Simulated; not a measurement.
# CO on a Ca(111) slab cut from the Fm-3m phase: a line through an energy map

One line of a two-coordinate grid on CO on a Ca(111) slab cut from the Fm-3m phase (8 atoms of substrate and one adsorbate in a 2 × 2 cell): height of C9 above the plane of Ca5 is varied, at position of C9 along the long diagonal of the hexagonal surface cell, from above Ca5 = 3.76 Å.

Computed with an electronic-structure code (DFT PBE, scalar-relativistic, plane waves, PAW, unless a step's input says otherwise).

27 further runs of the same task are left out: 27 set aside as unsound or not needed.

**1. The starting structure**

It takes space group Cm (No. 8, monoclinic). The conventional cell has a = 13.533 Å, b = 7.813 Å, c = 21.148 Å, α = 90.00°, β = 90.00°, γ = 90.00°. Ca (site symmetry m) is surrounded by 9 Ca at 3.75 to 3.91 Å. Ca (site symmetry 1) is surrounded by 9 Ca at 3.75 to 3.91 Å. Ca (site symmetry m) has 9 Ca at 3.75 to 3.91 Å and 1 C at 3.97 Å as nearest neighbours. Ca (site symmetry 1) has 1 C at 2.37 Å as nearest neighbours. Ca (site symmetry m) has 1 C at 3.27 Å and 9 Ca at 3.75 to 3.91 Å and 1 O at 3.87 Å as nearest neighbours. C (site symmetry m) has 1 O at 1.15 Å as nearest neighbours. Around O (site symmetry m) lie 1 C at 1.15 Å.

As a file:

```
CELL_PARAMETERS angstrom
7.81324 0.00000 0.00000
-3.90662 6.76646 0.00000
0.00000 0.00000 21.14775
ATOMIC_POSITIONS crystal
Ca 0.33333 0.16667 0.18915
Ca 0.33333 0.66667 0.18915
Ca 0.83333 0.16667 0.18915
Ca 0.83333 0.66667 0.18915
Ca 0.16667 0.33333 0.33090
Ca 0.16667 0.83333 0.33090
Ca 0.66667 0.33333 0.33090
Ca 0.66667 0.83333 0.33090
C 0.44444 0.05556 0.39142
O 0.44444 0.05556 0.44580
```

This is the geometry of the first run shown, built on a cell relaxed beforehand with the same method.

**2. The scan**

Atoms count from 1 in the order of the input.

CO is moved along a line over the surface and along the normal, above a rigid substrate.

- position of C9 along the long diagonal of the hexagonal surface cell, from above Ca5: 9 values from 0.00 to 6.01 Å, periodic
- height of C9 above the plane of Ca5: 8 values from 0.79 to 4.33 Å

Nothing else is relaxed. Points are written as (first, second).

**3. Point (3.76 Å, 1.28 Å)**

A dipole layer in the vacuum cancels the field that periodic copies would set up if the slab's two faces differ.

input.yaml

```yaml
crystal:
  lattice:
    - [7.8132359319, 0.0, 0.0]
    - [-3.9066179659, 6.7664608028, 0.0]
    - [0.0, 0.0, 21.1477493937]
  atoms:
    - { symbol: Ca, position: [0.3333333333, 0.1666666667, 0.1891454228] }
    - { symbol: Ca, position: [0.3333333333, 0.6666666667, 0.1891454228] }
    - { symbol: Ca, position: [0.8333333333, 0.1666666667, 0.1891454228] }
    - { symbol: Ca, position: [0.8333333333, 0.6666666667, 0.1891454228] }
    - { symbol: Ca, position: [0.1666666667, 0.3333333333, 0.3308980669] }
    - { symbol: Ca, position: [0.1666666667, 0.8333333333, 0.3308980669] }
    - { symbol: Ca, position: [0.6666666667, 0.3333333333, 0.3308980669] }
    - { symbol: Ca, position: [0.6666666667, 0.8333333333, 0.3308980669] }
    - { symbol: C, position: [0.4444444444, 0.0555555556, 0.3914246022] }
    - { symbol: O, position: [0.4444444444, 0.0555555556, 0.4458039112] }
basis:
  ecutwfc: 420
kpoints:
  mp_grid: { grid: [6, 6, 1] }
hamiltonian:
  xc: pbe
scf:
  occupations: { method: gaussian, width: 0.1 }
output:
  forces: true
  eigenvalues: true
efield:
  axis: 3
  dipole_correction: true
  ramp_width: 0.04
```

Launch:

```bash
$ dft run input.yaml --threads 4 --pin off --max-ram 12288MiB --backend cpu --events-out ev --progress --plain --runs-dir out
```

Log (excerpt; [...] marks lines left out):

```text
Warning: RAYON_NUM_THREADS=4 ignored (pool sized by the plan → 4); use --threads N
[...]
Pseudopotentials: kind: paw
Pseudopotential: Ca, paw, valence charge 10, recommended cutoff 420 eV (normal), Ca.paw
Pseudopotential: C, paw, valence charge 4, recommended cutoff 420 eV (normal), C.paw
Pseudopotential: O, paw, valence charge 6, recommended cutoff 420 eV (normal), O.paw
Functional definition: PBE
[...]
Crystal: 10 atoms, lattice volume = 1118.038 Å³
Basis set: ecut = 420 eV, 21773 PW (Γ), exchange–correlation on 108×108×288 points (8 copies of the dense FFT grid, shifted against one another)
Bands: 55, of which v1, the nominal top of the filled ones, is band 45 counted from 1 (44 counted from 0)
Symmetry: 2 space group operations
Space group: Cm (ITA 8), of the structure as read, at distance tolerance 1.0e-4 Å
k-points: 13 of 36 (time reversal used)
[...]
SCF iter   1: F=—  HF=-15348.920890 eV  |F-HF|=—  |Δ(HF+E_count)|=         —  Δρ=4.99e-3  dr2=2.01e0  ethr=1.77e-3  p=-0.201 e·Å  D=-3.26e-2 V/Å  ΔV_dip=0.69 eV  dr2_dipole=6.34e-1  V_vac-E_F(+/−)=3.53/2.84 eV  ⟨swp⟩=16.5  Hψ=4920  notcnv=0
[...]
SCF iter  10: F=-15348.803420 eV  HF=-15348.803419 eV  |F-HF|=2.40e-7  |Δ(HF+E_count)|=   1.15e-6  Δρ=1.54e-6  dr2=3.25e-8  ethr=1.11e-10  p=-0.062 e·Å  D=-9.96e-3 V/Å  ΔV_dip=0.21 eV  dr2_dipole=2.88e-10  V_vac-E_F(+/−)=2.99/2.78 eV  ⟨swp⟩=14.1  Hψ=2971  notcnv=0
[...]
SCF converged after 10 iterations
Free energy (F): -15348.803420 eV
[...]
E sigma→0 (E₀):  -15348.777766 eV
Entropy (-TS):   -0.051308 eV (-5.131 meV/atom)
Fermi energy:    -0.227006 eV
Dipole field:    D = -0.009952 V/Å  (p = -0.061488 e·Å, saw-weighted, corrected)
Work function:   Φ+ = 2.9941 eV   Φ− = 2.7836 eV
Levels:          The Fermi level and band energies are counted from a zero that moves with the ramp; work functions are not
[...]
--- Forces (eV/Å), atoms counted from 1 ---
  atom   1  Ca    -0.03107055     0.01793859    -0.10789880
  atom   2  Ca     0.01289121     0.00483165    -0.04740836
  atom   3  Ca     0.00226127    -0.01357994    -0.04740836
  atom   4  Ca     0.02104430    -0.01214993    -0.00722334
  atom   5  Ca     0.10828368    -0.06251761    -0.04864858
  atom   6  Ca    -0.23678011    -0.26791695    -0.61525939
  atom   7  Ca     0.11363283     0.33901606    -0.61525939
  atom   8  Ca    -0.24360274     0.14064411     0.00227689
[...]
--- Band table (eV; the first three rows and the last of 13) ---
[...]
```

Wall time 10 s (4 threads of AMD EPYC 9B14 (Zen 4), shared host); peak memory 1.9 GiB.

From the log: work function 2.99 eV (top face), 2.78 eV (bottom face); dipole along +c -0.061 e·Å per cell.

**4. Grid point (3.76 Å, 2.25 Å)**

input.yaml, as its differences from that of step 3:

```diff
@@ -14,4 +14,4 @@
     - { symbol: Ca, position: [0.6666666667, 0.8333333333, 0.3308980669] }
-    - { symbol: C, position: [0.4444444444, 0.0555555556, 0.3914246022] }
-    - { symbol: O, position: [0.4444444444, 0.0555555556, 0.4458039112] }
+    - { symbol: C, position: [0.4444444444, 0.0555555556, 0.4372923672] }
+    - { symbol: O, position: [0.4444444444, 0.0555555556, 0.4916716763] }
 basis:
```

Launch:

```bash
$ dft run input.yaml --threads 4 --pin off --max-ram 12288MiB --backend cpu --events-out ev --progress --plain --runs-dir out
```

Log (excerpt; [...] marks lines left out):

```text
Warning: RAYON_NUM_THREADS=4 ignored (pool sized by the plan → 4); use --threads N
[...]
Pseudopotentials: kind: paw
Pseudopotential: Ca, paw, valence charge 10, recommended cutoff 420 eV (normal), Ca.paw
Pseudopotential: C, paw, valence charge 4, recommended cutoff 420 eV (normal), C.paw
Pseudopotential: O, paw, valence charge 6, recommended cutoff 420 eV (normal), O.paw
Functional definition: PBE
[...]
Crystal: 10 atoms, lattice volume = 1118.038 Å³
Basis set: ecut = 420 eV, 21773 PW (Γ), exchange–correlation on 108×108×288 points (8 copies of the dense FFT grid, shifted against one another)
Bands: 55, of which v1, the nominal top of the filled ones, is band 45 counted from 1 (44 counted from 0)
Symmetry: 2 space group operations
Space group: Cm (ITA 8), of the structure as read, at distance tolerance 1.0e-4 Å
k-points: 13 of 36 (time reversal used)
[...]
SCF converged after 9 iterations
Free energy (F): -15349.062559 eV
[...]
E sigma→0 (E₀):  -15349.037078 eV
Entropy (-TS):   -0.050962 eV (-5.096 meV/atom)
Fermi energy:    -0.308087 eV
Dipole field:    D = -0.026020 V/Å  (p = -0.160767 e·Å, saw-weighted, corrected)
Work function:   Φ+ = 3.2858 eV   Φ− = 2.7355 eV
Levels:          The Fermi level and band energies are counted from a zero that moves with the ramp; work functions are not
[...]
--- Forces (eV/Å), atoms counted from 1 ---
  atom   1  Ca     0.02827304    -0.01632345    -0.04548315
  atom   2  Ca    -0.00527554     0.04922684     0.00197195
  atom   3  Ca    -0.04526947    -0.02004467     0.00197195
  atom   4  Ca     0.02464048    -0.01422619     0.02173463
  atom   5  Ca     0.02409694    -0.01391237     0.02253267
  atom   6  Ca     0.22391866     0.27544241     0.19684914
  atom   7  Ca    -0.12658080    -0.33164045     0.19684914
  atom   8  Ca    -0.09895937     0.05713422     0.05692882
[...]
--- Band table (eV; the first three rows and the last of 13) ---
[...]
```

Wall time 10 s (4 threads of AMD EPYC 9B14 (Zen 4), shared host); peak memory 1.9 GiB.

From the log: work function 3.29 eV (top face), 2.74 eV (bottom face); dipole along +c -0.161 e·Å per cell.

**5. Grid point (3.76 Å, 2.73 Å)**

input.yaml, as its differences from that of step 4:

```diff
@@ -14,4 +14,4 @@
     - { symbol: Ca, position: [0.6666666667, 0.8333333333, 0.3308980669] }
-    - { symbol: C, position: [0.4444444444, 0.0555555556, 0.4372923672] }
-    - { symbol: O, position: [0.4444444444, 0.0555555556, 0.4916716763] }
+    - { symbol: C, position: [0.4444444444, 0.0555555556, 0.459989818] }
+    - { symbol: O, position: [0.4444444444, 0.0555555556, 0.514369127] }
 basis:
```

Launch:

```bash
$ dft run input.yaml --threads 4 --pin off --max-ram 12288MiB --backend cpu --events-out ev --progress --plain --runs-dir out
```

Log (excerpt; [...] marks lines left out):

```text
Warning: RAYON_NUM_THREADS=4 ignored (pool sized by the plan → 4); use --threads N
[...]
Pseudopotentials: kind: paw
Pseudopotential: Ca, paw, valence charge 10, recommended cutoff 420 eV (normal), Ca.paw
Pseudopotential: C, paw, valence charge 4, recommended cutoff 420 eV (normal), C.paw
Pseudopotential: O, paw, valence charge 6, recommended cutoff 420 eV (normal), O.paw
Functional definition: PBE
[...]
Crystal: 10 atoms, lattice volume = 1118.038 Å³
Basis set: ecut = 420 eV, 21773 PW (Γ), exchange–correlation on 108×108×288 points (8 copies of the dense FFT grid, shifted against one another)
Bands: 55, of which v1, the nominal top of the filled ones, is band 45 counted from 1 (44 counted from 0)
Symmetry: 2 space group operations
Space group: Cm (ITA 8), of the structure as read, at distance tolerance 1.0e-4 Å
k-points: 13 of 36 (time reversal used)
[...]
SCF converged after 10 iterations
Free energy (F): -15348.837580 eV
[...]
E sigma→0 (E₀):  -15348.811406 eV
Entropy (-TS):   -0.052349 eV (-5.235 meV/atom)
Fermi energy:    -0.274686 eV
Dipole field:    D = -0.025168 V/Å  (p = -0.155503 e·Å, saw-weighted, corrected)
Work function:   Φ+ = 3.2427 eV   Φ− = 2.7104 eV
Levels:          The Fermi level and band energies are counted from a zero that moves with the ramp; work functions are not
[...]
--- Forces (eV/Å), atoms counted from 1 ---
  atom   1  Ca     0.03151746    -0.01819662    -0.01224166
  atom   2  Ca    -0.00815361     0.04359703     0.01789621
  atom   3  Ca    -0.04183294    -0.01473728     0.01789621
  atom   4  Ca     0.02131764    -0.01230774     0.03337638
  atom   5  Ca     0.00091331    -0.00052730     0.01519960
  atom   6  Ca     0.11730396     0.14844352     0.15989767
  atom   7  Ca    -0.06990388    -0.17580996     0.15989767
  atom   8  Ca    -0.03260646     0.01882535     0.03434797
[...]
--- Band table (eV; the first three rows and the last of 13) ---
[...]
```

It took 11 s on 4 threads of AMD EPYC 9B14 (Zen 4), shared host; peak memory 1.9 GiB.

From the log: work function 3.24 eV (top face), 2.71 eV (bottom face); dipole along +c -0.156 e·Å per cell.

**6. Point (3.76 Å, 3.13 Å)**

input.yaml, as its differences from that of step 5:

```diff
@@ -14,4 +14,4 @@
     - { symbol: Ca, position: [0.6666666667, 0.8333333333, 0.3308980669] }
-    - { symbol: C, position: [0.4444444444, 0.0555555556, 0.459989818] }
-    - { symbol: O, position: [0.4444444444, 0.0555555556, 0.514369127] }
+    - { symbol: C, position: [0.4444444444, 0.0555555556, 0.4789043602] }
+    - { symbol: O, position: [0.4444444444, 0.0555555556, 0.5332836693] }
 basis:
```

Launch:

```bash
$ dft run input.yaml --threads 4 --pin off --max-ram 12288MiB --backend cpu --events-out ev --progress --plain --runs-dir out
```

Log (excerpt; [...] marks lines left out):

```text
Warning: RAYON_NUM_THREADS=4 ignored (pool sized by the plan → 4); use --threads N
[...]
Pseudopotentials: kind: paw
Pseudopotential: Ca, paw, valence charge 10, recommended cutoff 420 eV (normal), Ca.paw
Pseudopotential: C, paw, valence charge 4, recommended cutoff 420 eV (normal), C.paw
Pseudopotential: O, paw, valence charge 6, recommended cutoff 420 eV (normal), O.paw
Functional definition: PBE
[...]
Crystal: 10 atoms, lattice volume = 1118.038 Å³
Basis set: ecut = 420 eV, 21773 PW (Γ), exchange–correlation on 108×108×288 points (8 copies of the dense FFT grid, shifted against one another)
Bands: 55, of which v1, the nominal top of the filled ones, is band 45 counted from 1 (44 counted from 0)
Symmetry: 2 space group operations
Space group: Cm (ITA 8), of the structure as read, at distance tolerance 1.0e-4 Å
k-points: 13 of 36 (time reversal used)
[...]
WARN: efield: at this solve's end the planar-averaged density reaches 1.23e-5 e/Å³ inside the ramp window [0.7939, 0.9285] (bound 1e-5 e/Å³); the window's nearer edge stands 5.51 Å from this solve's nearest atom along the axis. Its work functions, free energy, forces, stress, dipole, [...]
SCF converged after 12 iterations
Free energy (F): -15348.696642 eV
[...]
E sigma→0 (E₀):  -15348.669370 eV
Entropy (-TS):   -0.054545 eV (-5.455 meV/atom)
Fermi energy:    -0.230111 eV
Dipole field:    D = -0.020993 V/Å  (p = -0.129709 e·Å, saw-weighted, corrected)
Work function:   Φ+ = 3.1492 eV   Φ− = 2.7052 eV
Levels:          The Fermi level and band energies are counted from a zero that moves with the ramp; work functions are not
Vacuum region:   at the solve's end the planar-averaged density reaches 1.23e-5 e/Å³ inside the ramp window [0.7939, 0.9285] (bound 1e-5 e/Å³)
[...]
--- Forces (eV/Å), atoms counted from 1 ---
  atom   1  Ca     0.02575246    -0.01486819     0.00278737
  atom   2  Ca    -0.00737163     0.03299331     0.02349946
  atom   3  Ca    -0.03225886    -0.01011264     0.02349946
  atom   4  Ca     0.01609485    -0.00929237     0.03591731
  atom   5  Ca    -0.00636758     0.00367632     0.00376303
  atom   6  Ca     0.04980376     0.06610076     0.08689975
  atom   7  Ca    -0.03234306    -0.07618170     0.08689975
  atom   8  Ca    -0.00379441     0.00219070     0.01380940
[...]
--- Band table (eV; the first three rows and the last of 13) ---
[...]
```

It took 13 s on 4 threads of AMD EPYC 9B14 (Zen 4), shared host; peak memory 1.9 GiB.

From the log: work function 3.15 eV (top face), 2.71 eV (bottom face); dipole along +c -0.130 e·Å per cell.

**7. Grid point (3.76 Å, 3.63 Å)**

input.yaml, as its differences from that of step 6:

```diff
@@ -14,4 +14,4 @@
     - { symbol: Ca, position: [0.6666666667, 0.8333333333, 0.3308980669] }
-    - { symbol: C, position: [0.4444444444, 0.0555555556, 0.4789043602] }
-    - { symbol: O, position: [0.4444444444, 0.0555555556, 0.5332836693] }
+    - { symbol: C, position: [0.4444444444, 0.0555555556, 0.5025475381] }
+    - { symbol: O, position: [0.4444444444, 0.0555555556, 0.5569268471] }
 basis:
```

Launch:

```bash
$ dft run input.yaml --threads 4 --pin off --max-ram 12288MiB --backend cpu --events-out ev --progress --plain --runs-dir out
```

Log (excerpt; [...] marks lines left out):

```text
[...]
SCF converged after 10 iterations
Free energy (F): -15348.597075 eV
[...]
E sigma→0 (E₀):  -15348.568040 eV
Entropy (-TS):   -0.058070 eV (-5.807 meV/atom)
Fermi energy:    -0.179187 eV
Dipole field:    D = -0.013866 V/Å  (p = -0.085675 e·Å, saw-weighted, corrected)
Work function:   Φ+ = 3.0189 eV   Φ− = 2.7255 eV
Levels:          The Fermi level and band energies are counted from a zero that moves with the ramp; work functions are not
Vacuum region:   at the solve's end the planar-averaged density reaches 2.44e-5 e/Å³ inside the ramp window [0.8057, 0.9403] (bound 1e-5 e/Å³)
[...]
--- Forces (eV/Å), atoms counted from 1 ---
  atom   1  Ca     0.01589851    -0.00917901     0.00977832
  atom   2  Ca    -0.00473069     0.01955416     0.02231666
  atom   3  Ca    -0.01929974    -0.00568018     0.02231666
  atom   4  Ca     0.00934840    -0.00539730     0.03030304
  atom   5  Ca    -0.00721201     0.00416386    -0.00573375
  atom   6  Ca     0.01008995     0.01629230     0.02819891
  atom   7  Ca    -0.00906458    -0.01688430     0.02819891
  atom   8  Ca     0.00844981    -0.00487850    -0.00116244
[...]
--- Band table (eV; the first three rows and the last of 13) ---
[...]
```

Wall time 11 s (4 threads of AMD EPYC 9B14 (Zen 4), shared host); peak memory 1.9 GiB.

Read from this run: work function 3.02 eV (top face), 2.73 eV (bottom face); dipole along +c -0.086 e·Å per cell.

**8. Grid point (3.76 Å, 4.33 Å)**

input.yaml, as its differences from that of step 7:

```diff
@@ -14,4 +14,4 @@
     - { symbol: Ca, position: [0.6666666667, 0.8333333333, 0.3308980669] }
-    - { symbol: C, position: [0.4444444444, 0.0555555556, 0.5025475381] }
-    - { symbol: O, position: [0.4444444444, 0.0555555556, 0.5569268471] }
+    - { symbol: C, position: [0.4444444444, 0.0555555556, 0.5356479871] }
+    - { symbol: O, position: [0.4444444444, 0.0555555556, 0.5900272961] }
 basis:
```

Launch:

```bash
$ dft run input.yaml --threads 4 --pin off --max-ram 12288MiB --backend cpu --events-out ev --progress --plain --runs-dir out
```

Log (excerpt; [...] marks lines left out):

```text
[...]
SCF converged after 9 iterations
Free energy (F): -15348.539895 eV
[...]
E sigma→0 (E₀):  -15348.509466 eV
Entropy (-TS):   -0.060857 eV (-6.086 meV/atom)
Fermi energy:    -0.133884 eV
Dipole field:    D = -0.005348 V/Å  (p = -0.033041 e·Å, saw-weighted, corrected)
Work function:   Φ+ = 2.8812 eV   Φ− = 2.7677 eV
Levels:          The Fermi level and band energies are counted from a zero that moves with the ramp; work functions are not
Vacuum region:   at the solve's end the planar-averaged density reaches 4.70e-5 e/Å³ inside the ramp window [0.8223, 0.9569] (bound 1e-5 e/Å³)
[...]
--- Forces (eV/Å), atoms counted from 1 ---
  atom   1  Ca     0.00633699    -0.00365866     0.00881823
  atom   2  Ca    -0.00181504     0.00760246     0.01387797
  atom   3  Ca    -0.00749145    -0.00222936     0.01387797
  atom   4  Ca     0.00335292    -0.00193581     0.01709105
  atom   5  Ca    -0.00406500     0.00234693    -0.00832396
  atom   6  Ca    -0.00221310    -0.00076477     0.00301857
  atom   7  Ca    -0.00044424     0.00229899     0.00301857
  atom   8  Ca     0.00717585    -0.00414298    -0.00594663
[...]
--- Band table (eV; the first three rows and the last of 13) ---
[...]
```

Wall time 11 s (4 threads of AMD EPYC 9B14 (Zen 4), shared host); peak memory 1.9 GiB.

Read from this run: work function 2.88 eV (top face), 2.77 eV (bottom face); dipole along +c -0.033 e·Å per cell.

**9. Results**

```
height of C9 above the plane of Ca5 (Å)  step  energy (eV)  slope (eV per Å)  work function of the top face (eV)  dipole moment (e·Å)
                                   1.28     3         0.37             −1.49                                2.99               −0.061
                                   1.76     –         0.00             −0.14                                3.19               −0.124
                                   2.25     4         0.11              0.45                                3.29               −0.161
                                   2.73     5         0.34              0.43                                3.24               −0.155
                                   3.13     6         0.48              0.28                                3.15               −0.130
                                   3.63     7         0.58              0.13                                3.02               −0.086
                                   4.33     8         0.63              0.05                                2.88               −0.033
```

Energies count from the lowest point of the line. Rows without a step come from runs not printed here or follow by symmetry. Slopes come from the forces (and the stress, where the cell changes), not from differences of energies.

Along the line the energy is lowest at 1.76 Å. The highest point computed, at 4.33 Å, lies 0.63 eV above the lowest. This is one cut through a surface in two coordinates; the map's lowest point lies off it. The host is rigid and the atom is kept to this plane, so wells and barriers of the map are not those of diffusion. The runs have no spin polarisation; an open-shell atom or a torn bond's fragment regains its moment more than about 2.3 Å from its partners, so points where that holds lie too high, by up to some tenths of an eV; an intact closed-shell molecule is not affected. The final runs have no spin polarisation, so no magnetic state was tried and one may lie lower.
